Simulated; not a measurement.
# The bromine atom (doublet): density functionals in def2-QZVPP, part 2 of 2

Gaussian basis; def2-QZVPP, all electrons in the functionals, frozen cores in the correlation of double hybrids and RPA. Earlier steps stand in the parts before.

## 15. wB97M-V (unrestricted)

File in.yaml:

```yaml
crystal:
  periodic: [false, false, false]
  atoms:
    - {symbol: Br, position_ang: [0.000000, 0.000000, 0.000000]}
basis:
  gaussian: {orbitals: "def2-QZVPP.json"}
magnetization: {spin_polarized: true, initial_magnetization: 1}
hamiltonian: {xc: {name: wB97M-V}}
output: {orbitals: {seedname: orbitals}}
```

The run is started by

```
$ dft run in.yaml --threads 1 --pin off --events-out ev --progress --plain --max-ram 2611MiB
```

Output:

```text
Functional definition: wB97M-V
  name "wB97M-V"
  cite "Mardirossian & Head-Gordon, J. Chem. Phys. 144, 214110 (2016) doi:10.1063/1.4952647"
  cite "Becke, J. Chem. Phys. 107, 8554 (1997) doi:10.1063/1.475007"
  cite "Vydrov & Van Voorhis, J. Chem. Phys. 133, 244103 (2010) doi:10.1063/1.3521275"
  # Of w^i u^j: cxij and so on, Table III.
  parameter omega = 0.3/bohr
  parameter cx = 0.15
  parameter cx01 = 1.007
  parameter cx10 = 0.259
  parameter css00 = 0.443
  parameter css04 = -1.437
  parameter css10 = -4.535
  parameter css20 = -3.390
  parameter css43 = 4.278
  parameter cos00 = 1.000
  parameter cos10 = 1.358
  parameter cos20 = 2.924
  parameter cos21 = -8.812
  parameter cos60 = -1.390
  parameter cos61 = 9.142
  parameter b = 6.0
  parameter c = 0.01
  gx(w, u) = 1 - cx + cx01*u + cx10*w
  gss(w, u) = css00 + css04*u^4 + css10*w + css20*w^2 + css43*w^4*u^3
  gos(w, u) = cos00 + cos10*w + (cos20 + cos21*u)*w^2 + (cos60 + cos61*u)*w^6
  exchange = spin_sum(e_x_unif_sr(omega)*gx(b97_w, b97_u_x)) + cx*exact_x_sr(omega) + exact_x_lr(omega)
  correlation = spin_sum(e_c_pw_mod_same_spin*gss(b97_w, b97_u_same))
      + integral(e_c_pw_mod_opposite_spin*gos(b97_w_opposite, b97_u_opposite)) + vv10(b, c)
520 factors; their error is unknown
51 factors; integrals over basis functions are off by at most 1.2e-4 eV
mean field evaluation 1: about -70042.4274 eV, gradient 5.3e0 eV
mean field evaluation 2: about -70042.5071 eV, gradient 2.3e0 eV
mean field evaluation 4: about -70042.5133 eV, gradient 1.1e-1 eV
mean field evaluation 8: about -70042.6184 eV, gradient 1.1e-3 eV
mean field -70042.61837170 eV, -2574.0187485681 hartree, gradient 3.5e-5 eV, S^2 0.752307; 0 other end points of the search recorded, 0 dependent functions left out
reference -70042.61839756 eV, -2574.0187495184 hartree; 18, 17 occupied and 71, 72 virtual orbitals, 520 factors
Total energy: -70042.61839756 eV, -2574.0187495184 hartree
```

Wall time 3.4 s (1 thread of Intel Xeon, shared host).

From the report: ⟨S²⟩ of the determinant 0.752 (pure doublet: 0.75).

## 16. HSE06 (unrestricted)

in.yaml: that of step 15 with these lines changed.

```diff
@@ -7,3 +7,2 @@
 magnetization: {spin_polarized: true, initial_magnetization: 1}
-hamiltonian: {xc: {name: wB97M-V}}
-output: {orbitals: {seedname: orbitals}}
+hamiltonian: {xc: {name: HSE06}}
```

Same command.

Output:

```text
Functional definition: HSE06
  name "HSE06"
  cite "Heyd, Scuseria & Ernzerhof, J. Chem. Phys. 118, 8207 (2003) doi:10.1063/1.1564060"
  cite "Krukau, Vydrov, Izmaylov & Scuseria, J. Chem. Phys. 125, 224106 (2006) doi:10.1063/1.2404663"
  cite "Heyd & Scuseria, J. Chem. Phys. 120, 7274 (2004) doi:10.1063/1.1668634"
  cite "Ernzerhof & Perdew, J. Chem. Phys. 109, 3313 (1998) doi:10.1063/1.476928"
  cite "Perdew, Burke & Ernzerhof, Phys. Rev. Lett. 77, 3865 (1996) doi:10.1103/PhysRevLett.77.3865"
  parent pbe
  parameter a = 0.25
  parameter omega = 0.11/bohr
  # The whole range is PBE's own exchange, as in plane waves. The composition of these papers is wPBEh.
  exchange = pbe_x - a*pbe_x_sr(omega) + a*exact_x_sr(omega)
  correlation = pbe_c
551 factors; their error is unknown
26 factors; integrals over basis functions are off by at most 6.3e-7 eV
mean field evaluation 1: about -70038.2552 eV, gradient 5.7e0 eV
mean field evaluation 2: about -70038.3584 eV, gradient 2.0e0 eV
mean field evaluation 4: about -70038.3650 eV, gradient 1.7e-1 eV
mean field evaluation 8: about -70038.5457 eV, gradient 6.0e-4 eV
mean field -70038.54565292 eV, -2573.8690789134 hartree, gradient 7.4e-5 eV, S^2 0.753626; 0 other end points of the search recorded, 0 dependent functions left out
reference -70038.54567508 eV, -2573.8690797278 hartree; 18, 17 occupied and 71, 72 virtual orbitals, 551 factors
Total energy: -70038.54567508 eV, -2573.8690797278 hartree
```

Run time: 1.6 s. Hardware: 1 thread of Intel Xeon, shared host.

From the report: ⟨S²⟩ of the determinant 0.754 (pure doublet: 0.75).

## 17. B2PLYP (unrestricted)

in.yaml: that of step 16 with these lines changed.

```diff
@@ -7,2 +7,3 @@
 magnetization: {spin_polarized: true, initial_magnetization: 1}
-hamiltonian: {xc: {name: HSE06}}
+hamiltonian: {xc: {name: B2PLYP}}
+correlation: {electrons: outside_noble_gas}
```

Same command.

Output:

```text
Functional definition: B2PLYP
  name "B2PLYP"
  cite "Grimme, J. Chem. Phys. 124, 034108 (2006) doi:10.1063/1.2148954"
  cite "Becke, Phys. Rev. A 38, 3098 (1988) doi:10.1103/PhysRevA.38.3098"
  cite "Lee, Yang & Parr, Phys. Rev. B 37, 785 (1988) doi:10.1103/PhysRevB.37.785"
  parameter a = 0.53
  parameter c = 0.27
  exchange = (1 - a)*b88_x + a*exact_x
  correlation = (1 - c)*lyp_c + c*(mp2_os + mp2_ss)
593 factors; integrals over basis functions are off by at most 2.3e-4 eV
mean field evaluation 1: about -70033.8821 eV, gradient 5.0e0 eV
mean field evaluation 2: about -70033.8824 eV, gradient 5.0e0 eV
mean field evaluation 4: about -70033.9933 eV, gradient 8.2e-1 eV
mean field evaluation 8: about -70033.9958 eV, gradient 1.3e-2 eV
mean field evaluation 16: about -70033.9958 eV, gradient 1.7e-6 eV
mean field -70033.99577386 eV, -2573.7018739419 hartree, gradient 1.7e-6 eV, S^2 0.754595; 0 other end points of the search recorded, 0 dependent functions left out
14 core orbitals not correlated: weight in the atoms' cores, before any rotation towards them, 1.000 or more for the frozen orbitals, at most 0.000 for the correlated occupied ones
reference -70033.99586701 eV, -2573.7018773651 hartree; 4, 3 occupied and 71, 72 virtual orbitals, 593 factors
second order -4.87967108 eV of doubles, -0.00000000 eV of singles
Total energy: -70035.31337820 eV, -2573.7502950083 hartree
```

Wall time 2.7 s (1 thread of Intel Xeon, shared host).

From the report: ⟨S²⟩ of the determinant 0.755 (pure doublet: 0.75).

## 18. PBE-QIDH (unrestricted)

in.yaml: that of step 17 with these lines changed.

```diff
@@ -7,3 +7,3 @@
 magnetization: {spin_polarized: true, initial_magnetization: 1}
-hamiltonian: {xc: {name: B2PLYP}}
+hamiltonian: {xc: {name: PBE-QIDH}}
 correlation: {electrons: outside_noble_gas}
```

The command is unchanged.

Output:

```text
Functional definition: PBE-QIDH
  name "PBE-QIDH"
  cite "Brémond, Sancho-García, Pérez-Jiménez & Adamo, J. Chem. Phys. 141, 031101 (2014) doi:10.1063/1.4890314"
  cite "Perdew, Burke & Ernzerhof, Phys. Rev. Lett. 77, 3865 (1996) doi:10.1103/PhysRevLett.77.3865"
  parameter a = 3^(-1/3)
  parameter c = 1/3
  exchange = (1 - a)*pbe_x + a*exact_x
  correlation = (1 - c)*pbe_c + c*(mp2_os + mp2_ss)
593 factors; integrals over basis functions are off by at most 2.3e-4 eV
mean field evaluation 1: about -70027.3295 eV, gradient 5.0e0 eV
mean field evaluation 2: about -70027.3297 eV, gradient 5.0e0 eV
mean field evaluation 4: about -70027.4705 eV, gradient 5.6e-1 eV
mean field evaluation 8: about -70027.4726 eV, gradient 7.4e-3 eV
mean field evaluation 16: about -70027.4726 eV, gradient 1.9e-6 eV
mean field -70027.47259272 eV, -2573.4621514567 hartree, gradient 1.9e-6 eV, S^2 0.756380; 0 other end points of the search recorded, 0 dependent functions left out
14 core orbitals not correlated: weight in the atoms' cores, before any rotation towards them, 1.000 or more for the frozen orbitals, at most 0.000 for the correlated occupied ones
reference -70027.47259952 eV, -2573.4621517067 hartree; 4, 3 occupied and 71, 72 virtual orbitals, 593 factors
second order -4.56075326 eV of doubles, -0.00000000 eV of singles
Total energy: -70028.99285061 eV, -2573.5180199037 hartree
```

Wall time 2.8 s (1 thread of Intel Xeon, shared host).

From the report: ⟨S²⟩ of the determinant 0.756 (pure doublet: 0.75).

## 19. Side by side

| functional | energy (eV) | ⟨S²⟩ | time |
| --- | --- | --- | --- |
| SPW92 | -69949.4734 | 0.751 | 1.7 s |
| PBE | -70036.0171 | 0.753 | 2.3 s |
| BLYP | -70047.4219 | 0.752 | 2.2 s |
| revPBE | -70040.6218 | 0.753 | 2.2 s |
| r2SCAN | -70046.0619 | 0.755 | 5.5 s |
| B97M-V | -70033.8791 | 0.754 | 5.5 s |
| PBE0 | -70038.4221 | 0.754 | 1.4 s |
| B3LYP | -70047.4123 | 0.753 | 1.3 s |
| r2SCANh | -70046.0600 | 0.755 | 4.4 s |
| r2SCAN0 | -70046.0692 | 0.755 | 2.4 s |
| BHLYP | -70046.4393 | 0.754 | 1.5 s |
| CAM-B3LYP | -70050.0809 | 0.753 | 1.8 s |
| wB97X-V | -70040.1220 | 0.752 | 2.9 s |
| wB97M-V | -70042.6184 | 0.752 | 3.4 s |
| HSE06 | -70038.5457 | 0.754 | 1.6 s |
| B2PLYP | -70035.3134 | 0.755 | 2.7 s |
| PBE-QIDH | -70028.9929 | 0.756 | 2.8 s |

Orbital levels of the runs that wrote orbitals: PBE HOMO -7.46, LUMO -7.23 eV; PBE0 HOMO -8.78, LUMO -5.95 eV; wB97M-V HOMO -11.05, LUMO -3.69 eV.

## 20. Outcome

The summary covers parts 1 to 2.

| quantity | value |
| --- | --- |
| spread of total energies | 100.6 eV |
| quickest, slowest | B3LYP 1.3 s, B97M-V 5.5 s |

What this shows: Total energies of different functionals can't be ranked; only differences within one functional count. These atomic energies are the zero for atomisation energies at the same level.
